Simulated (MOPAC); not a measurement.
# C2H3IO (acetyl iodide): RM1

Wanted: a structure relaxation of C2H3IO (acetyl iodide). 

The calculation is run with MOPAC 23.2.5.

6 further runs of the same task are left out: 6 set aside as unsound or not needed.

**Measured values to compare with.**

From CRC Handbook of Chemistry and Physics, for the gas at 298.15 K: heat of formation -30.2 kcal/mol.

The runs below are set against these values where they give the same quantity.

### 1 Starting point

C2H3IO has 7 atoms, charge 0, and is taken as a singlet. SMILES: `CC(=O)I`. All atoms were displaced at random from a relaxed shape. The run starts from this shape.

Bond lengths: C1–C2 1.481 Å, C2–O3 1.191 Å, C2–I4 2.180 Å, C1–H5 1.075 Å, C1–H6 1.113 Å, C1–H7 1.098 Å. Angles: C1–C2–O3 128.0°, C1–C2–I4 113.0°, O3–C2–I4 119.0°, C2–C1–H5 110.6°, C2–C1–H6 108.2°, C2–C1–H7 108.6°, H5–C1–H6 111.4°, H5–C1–H7 111.5°, H6–C1–H7 106.5°.

### 2 A geometry optimisation at RM1

File c2h3io.mop:

```
CYCLES=300 DISP PRECISE BONDS GNORM=0.05 RM1 THREADS=1 AUX(PRECISION=6)
RM1 optimise

C      0.287907 +1     0.648386 +1     0.182629 +1
C     -0.024604 +1    -0.787520 +1    -0.000205 +1
O      0.552313 +1    -1.726104 +1     0.451115 +1
I     -1.809320 +1    -1.123623 +1    -1.206497 +1
H      1.172520 +1     0.769205 +1     0.782251 +1
H      0.414414 +1     1.106929 +1    -0.823408 +1
H     -0.579925 +1     1.140593 +1     0.642017 +1
```

On the command line:

```sh
mopac c2h3io.mop
```

c2h3io.out:

```text
MOPAC v23.2.5
RM1 CALCULATION RESULTS

 *  RM1        - The RM1 Hamiltonian to be used
 *  PRECISE    - TIGHTER CRITERIA TO BE USED
 *  THREADS=1  - MULTI-THREADING NOT USED
 *  CYCLES=    - DO A MAXIMUM OF 300 STEPS
 *  GNORM      - EXIT WHEN GRADIENT NORM DROPS BELOW 0.050
 *  AUX        - OUTPUT AUXILIARY INFORMATION
 *  DISP       - PRINT DISPERSION AND HYDROGEN BOND ENERGIES
 *  BONDS      - FINAL BOND-ORDER MATRIX TO BE PRINTED
CYCLES=300 DISP PRECISE BONDS GNORM=0.05 RM1 THREADS=1 AUX(PRECISION=6)
 RM1 optimise

   ATOM   CHEMICAL          X               Y               Z
  NUMBER   SYMBOL      (ANGSTROMS)     (ANGSTROMS)     (ANGSTROMS)

     1       C          0.28790700  *   0.64838600  *   0.18262900  *
     2       C         -0.02460400  *  -0.78752000  *  -0.00020500  *
     3       O          0.55231300  *  -1.72610400  *   0.45111500  *
     4       I         -1.80932000  *  -1.12362300  *  -1.20649700  *
     5       H          1.17252000  *   0.76920500  *   0.78225100  *
     6       H          0.41441400  *   1.10692900  *  -0.82340800  *
     7       H         -0.57992500  *   1.14059300  *   0.64201700  *

          CARTESIAN COORDINATES

    NO.       ATOM           X           Y           Z

     1         C          0.2879      0.6484      0.1826
     2         C         -0.0246     -0.7875     -0.0002
     3         O          0.5523     -1.7261      0.4511
     4         I         -1.8093     -1.1236     -1.2065
     5         H          1.1725      0.7692      0.7823
     6         H          0.4144      1.1069     -0.8234
     7         H         -0.5799      1.1406      0.6420

           Empirical Formula: C2 H3 O I  =     7 atoms

      MOLECULAR POINT GROUP   :   Cs

      RHF CALCULATION, NO. OF DOUBLY OCCUPIED LEVELS = 12

          Geometry optimization using EF

          DIAGONAL MATRIX USED AS START HESSIAN

 CYCLE:     1 TIME:   0.000 TIME LEFT:  2.00D  GRAD.:    62.973 HEAT: -23.12461
 CYCLE:     2 TIME:   0.008 TIME LEFT:  2.00D  GRAD.:    80.475 HEAT: -23.77119
 CYCLE:     3 TIME:   0.000 TIME LEFT:  2.00D  GRAD.:   102.791 HEAT: -24.18964
 CYCLE:     4 TIME:   0.008 TIME LEFT:  2.00D  GRAD.:    40.723 HEAT: -25.62785
 CYCLE:     5 TIME:   0.000 TIME LEFT:  2.00D  GRAD.:    38.804 HEAT: -25.69743
 CYCLE:     6 TIME:   0.000 TIME LEFT:  2.00D  GRAD.:    18.932 HEAT: -26.14998
 CYCLE:     7 TIME:   0.008 TIME LEFT:  2.00D  GRAD.:    11.579 HEAT: -26.24449
 CYCLE:     8 TIME:   0.000 TIME LEFT:  2.00D  GRAD.:     7.651 HEAT: -26.29442
 CYCLE:     9 TIME:   0.000 TIME LEFT:  2.00D  GRAD.:     6.347 HEAT: -26.35255
 CYCLE:    10 TIME:   0.000 TIME LEFT:  2.00D  GRAD.:     6.365 HEAT: -26.44756
 CYCLE:    11 TIME:   0.000 TIME LEFT:  2.00D  GRAD.:     4.159 HEAT: -26.53064
 CYCLE:    12 TIME:   0.008 TIME LEFT:  2.00D  GRAD.:     2.916 HEAT: -26.55844
 CYCLE:    13 TIME:   0.000 TIME LEFT:  2.00D  GRAD.:     2.217 HEAT: -26.57181
 CYCLE:    14 TIME:   0.000 TIME LEFT:  2.00D  GRAD.:     1.607 HEAT: -26.58380
 CYCLE:    15 TIME:   0.008 TIME LEFT:  2.00D  GRAD.:     0.984 HEAT: -26.58665
 CYCLE:    16 TIME:   0.000 TIME LEFT:  2.00D  GRAD.:     0.579 HEAT: -26.58787
 CYCLE:    17 TIME:   0.000 TIME LEFT:  2.00D  GRAD.:     0.420 HEAT: -26.58839
 CYCLE:    18 TIME:   0.000 TIME LEFT:  2.00D  GRAD.:     0.340 HEAT: -26.58877
 CYCLE:    19 TIME:   0.000 TIME LEFT:  2.00D  GRAD.:     0.155 HEAT: -26.58893
 CYCLE:    20 TIME:   0.008 TIME LEFT:  2.00D  GRAD.:     0.055 HEAT: -26.58896
 CYCLE:    21 TIME:   0.000 TIME LEFT:  2.00D  GRAD.:     0.037 HEAT: -26.58897

     GRADIENT =  0.03669 IS LESS THAN CUTOFF =  0.05000

 -------------------------------------------------------------------------------
 CYCLES=300 DISP PRECISE BONDS GNORM=0.05 RM1 THREADS=1 AUX(PRECISION=6)
 RM1 optimise

     GEOMETRY OPTIMISED USING EIGENVECTOR FOLLOWING (EF).
     SCF FIELD WAS ACHIEVED

                              RM1 CALCULATION

          FINAL HEAT OF FORMATION =        -26.58897 KCAL/MOL =    -111.24824 KJ/MOL

          TOTAL ENERGY            =     -19799.59502 KCAL/MOL = ELECTRONIC ENERGY + CORE-CORE REPULSION
          ENERGY OF ATOMS         =      19773.00606 KCAL/MOL
                              SUM =        -26.58897 KCAL/MOL
          DISPERSION ENERGY       =          0.00000 KCAL/MOL
                              SUM =        -26.58897 KCAL/MOL = FINAL HEAT OF FORMATION

          TOTAL ENERGY            =       -858.59170 EV
          ELECTRONIC ENERGY       =      -2252.80531 EV
          CORE-CORE REPULSION     =       1394.21361 EV
          COSMO AREA              =        112.91 SQUARE ANGSTROMS
          COSMO VOLUME            =        100.98 CUBIC ANGSTROMS

          GRADIENT NORM           =          0.03669          =       0.01387 PER ATOM
          IONIZATION POTENTIAL    =          9.850495 EV
          HOMO LUMO ENERGIES (EV) =         -9.850 -0.572
          NO. OF FILLED LEVELS    =         12
          MOLECULAR WEIGHT        =        169.9496         POINT GROUP:  Cs

          MOLECULAR DIMENSIONS (Angstroms)

            Atom       Atom       Distance
            H     5    I     4     3.92953
            O     3    H     6     3.07272
            H     7    O     3     1.69355

          SCF CALCULATIONS        =         25

          WALL-CLOCK TIME         =      0.055 SECONDS
          COMPUTATION TIME        =      0.057 SECONDS

   ATOM   CHEMICAL          X               Y               Z
  NUMBER   SYMBOL      (ANGSTROMS)     (ANGSTROMS)     (ANGSTROMS)

     1       C          0.20906583  *   0.61032188  *   0.12671530  *
     2       C         -0.05356371  *  -0.83816322  *  -0.00462498  *
     3       O          0.54135145  *  -1.76999319  *   0.43896941  *
     4       I         -1.75522729  *  -1.08151787  *  -1.17197300  *
     5       H          1.10498880  *   0.82761384  *   0.72949446  *
     6       H          0.35326322  *   1.07528963  *  -0.86119863  *
     7       H         -0.64240431  *   1.12245271  *   0.60183930  *

                             CARTESIAN COORDINATES

   1    C        0.209065831     0.610321878     0.126715295
   2    C       -0.053563709    -0.838163218    -0.004624976
   3    O        0.541351449    -1.769993185     0.438969410
   4    I       -1.755227295    -1.081517868    -1.171972998
   5    H        1.104988804     0.827613839     0.729494463
   6    H        0.353263215     1.075289634    -0.861198626
   7    H       -0.642404306     1.122452710     0.601839300

           Empirical Formula: C2 H3 O I  =     7 atoms

      MOLECULAR POINT GROUP   :   Cs

                  EIGENVALUES
 -38.85461 -31.15578 -22.62833 -19.78351 -16.79253 -16.35041 -16.30784 -13.86191
 -13.79973 -10.55807  -9.91361  -9.85049  -0.57230   0.08506   2.97274   3.48551
   3.51850   4.32885   5.61310

              NET ATOMIC CHARGES AND DIPOLE CONTRIBUTIONS

  ATOM NO.   TYPE          CHARGE      No. of ELECS.   s-Pop       p-Pop
    1          C          -0.271451        4.2715     1.16261     3.10884
    2          C           0.234915        3.7651     1.27127     2.49381
    3          O          -0.206282        6.2063     1.89850     4.30778
    4          I          -0.109302        7.1093     1.97398     5.13532
    5          H           0.110878        0.8891     0.88912
    6          H           0.120608        0.8794     0.87939
    7          H           0.120634        0.8794     0.87937
 DIPOLE           X         Y         Z       TOTAL
 POINT-CHG.     0.473     2.294     0.248     2.355
 HYBRID         0.682     0.287     0.462     0.872
 SUM            1.155     2.582     0.710     2.916

          ATOMIC ORBITAL ELECTRON POPULATIONS

     Atom    s        px        py        pz
    1  C   1.16261   1.07984   0.94480   1.08420
    2  C   1.27127   0.82325   0.90523   0.76534
    3  O   1.89850   1.48549   1.42203   1.40026
    4  I   1.97398   1.42710   1.99131   1.71691
    5  H   0.88912
    6  H   0.87939
    7  H   0.87937

          BONDING CONTRIBUTION OF EACH M.O.

  1.1033  1.6301  0.9368  0.7127  1.4644  1.8822  1.2602  1.7442  1.8631  1.2861
  0.0782  0.0302 -2.2739 -1.8761 -2.0101 -1.9554 -1.9449 -1.9891 -1.9421

            (VALENCIES)   BOND ORDERS

     1  C     (3.953)     5  H 0.972     6  H 0.965     7  H 0.965     2  C 0.941     4  I 0.068     3  O 0.042

     2  C     (3.799)     3  O 2.033     1  C 0.941     4  I 0.806

     3  O     (2.247)     2  C 2.033     4  I 0.147     1  C 0.042     7  H 0.012     6  H 0.012

     4  I     (1.034)     2  C 0.806     3  O 0.147     1  C 0.068     5  H 0.012

     5  H     (0.988)     1  C 0.972     4  I 0.012

     6  H     (0.985)     1  C 0.965     3  O 0.012

     7  H     (0.985)     1  C 0.965     3  O 0.012

 *                    *
 * JOB ENDED NORMALLY *
 *                    *

 TOTAL JOB TIME:             0.05 SECONDS

 == MOPAC DONE ==
```

It took 0.08 s on 1 thread of Arm Neoverse N1, shared host.

Steps, from the record of the run:

| step | energy from the first frame kept (eV) | largest force (eV/Å) |
| --- | --- | --- |
| 0 | 0.0000 | 1.8457 |
| 1 | -0.0280 | 1.9843 |
| 2 | -0.0462 | 2.9954 |
| 3 | -0.1086 | 0.8996 |
| 4 | -0.1116 | 1.1902 |
| 5 | -0.1312 | 0.5608 |
| 6 | -0.1353 | 0.3260 |
| 7 | -0.1375 | 0.1786 |
| 8 | -0.1400 | 0.1857 |
| 9 | -0.1441 | 0.1645 |
| 10 | -0.1477 | 0.1004 |
| 11 | -0.1489 | 0.0806 |
| 12 | -0.1495 | 0.0647 |
| 13 | -0.1500 | 0.0395 |
| 14 | -0.1501 | 0.0277 |
| 15 | -0.1502 | 0.0153 |
| 16 | -0.1502 | 0.0091 |
| 17 | -0.1502 | 0.0087 |
| 18 | -0.1502 | 0.0034 |
| 19 | -0.1502 | 0.0012 |
| 20 | -0.1502 | 0.0008 |

After the run. Bond lengths: C1–C2 1.478 Å, C2–O3 1.191 Å, C2–I4 2.078 Å, C1–H5 1.101 Å, C1–H6 1.101 Å, C1–H7 1.101 Å. Angles: C1–C2–O3 130.2°, C1–C2–I4 108.1°, O3–C2–I4 121.8°, C2–C1–H5 112.7°, C2–C1–H6 110.9°, C2–C1–H7 110.9°, H5–C1–H6 107.5°, H5–C1–H7 107.5°, H6–C1–H7 107.0°.

### 3 What came out

Level: RM1.

| quantity | value |
| --- | --- |
| total energy at the end | -31.55266 Eh |
| dipole moment | 2.92 D |
| HOMO energy | -9.85 eV |
| LUMO energy | -0.57 eV |
| HOMO–LUMO gap | 9.28 eV |
| heat of formation | -26.6 kcal/mol |

What this shows: At the final geometry: Bond lengths: C1–C2 1.478 Å, C2–O3 1.191 Å, C2–I4 2.078 Å, C1–H5 1.101 Å, C1–H6 1.101 Å, C1–H7 1.101 Å. Angles: C1–C2–O3 130.2°, C1–C2–I4 108.1°, O3–C2–I4 121.8°, C2–C1–H5 112.7°, C2–C1–H6 110.9°, C2–C1–H7 110.9°, H5–C1–H6 107.5°, H5–C1–H7 107.5°, H6–C1–H7 107.0°. The optimisation took 20 steps and changed the energy by -0.150 eV. The measured heat of formation at 298 K is -30.2 kcal/mol (CRC Handbook of Chemistry and Physics); the method is off by +3.6 kcal/mol.
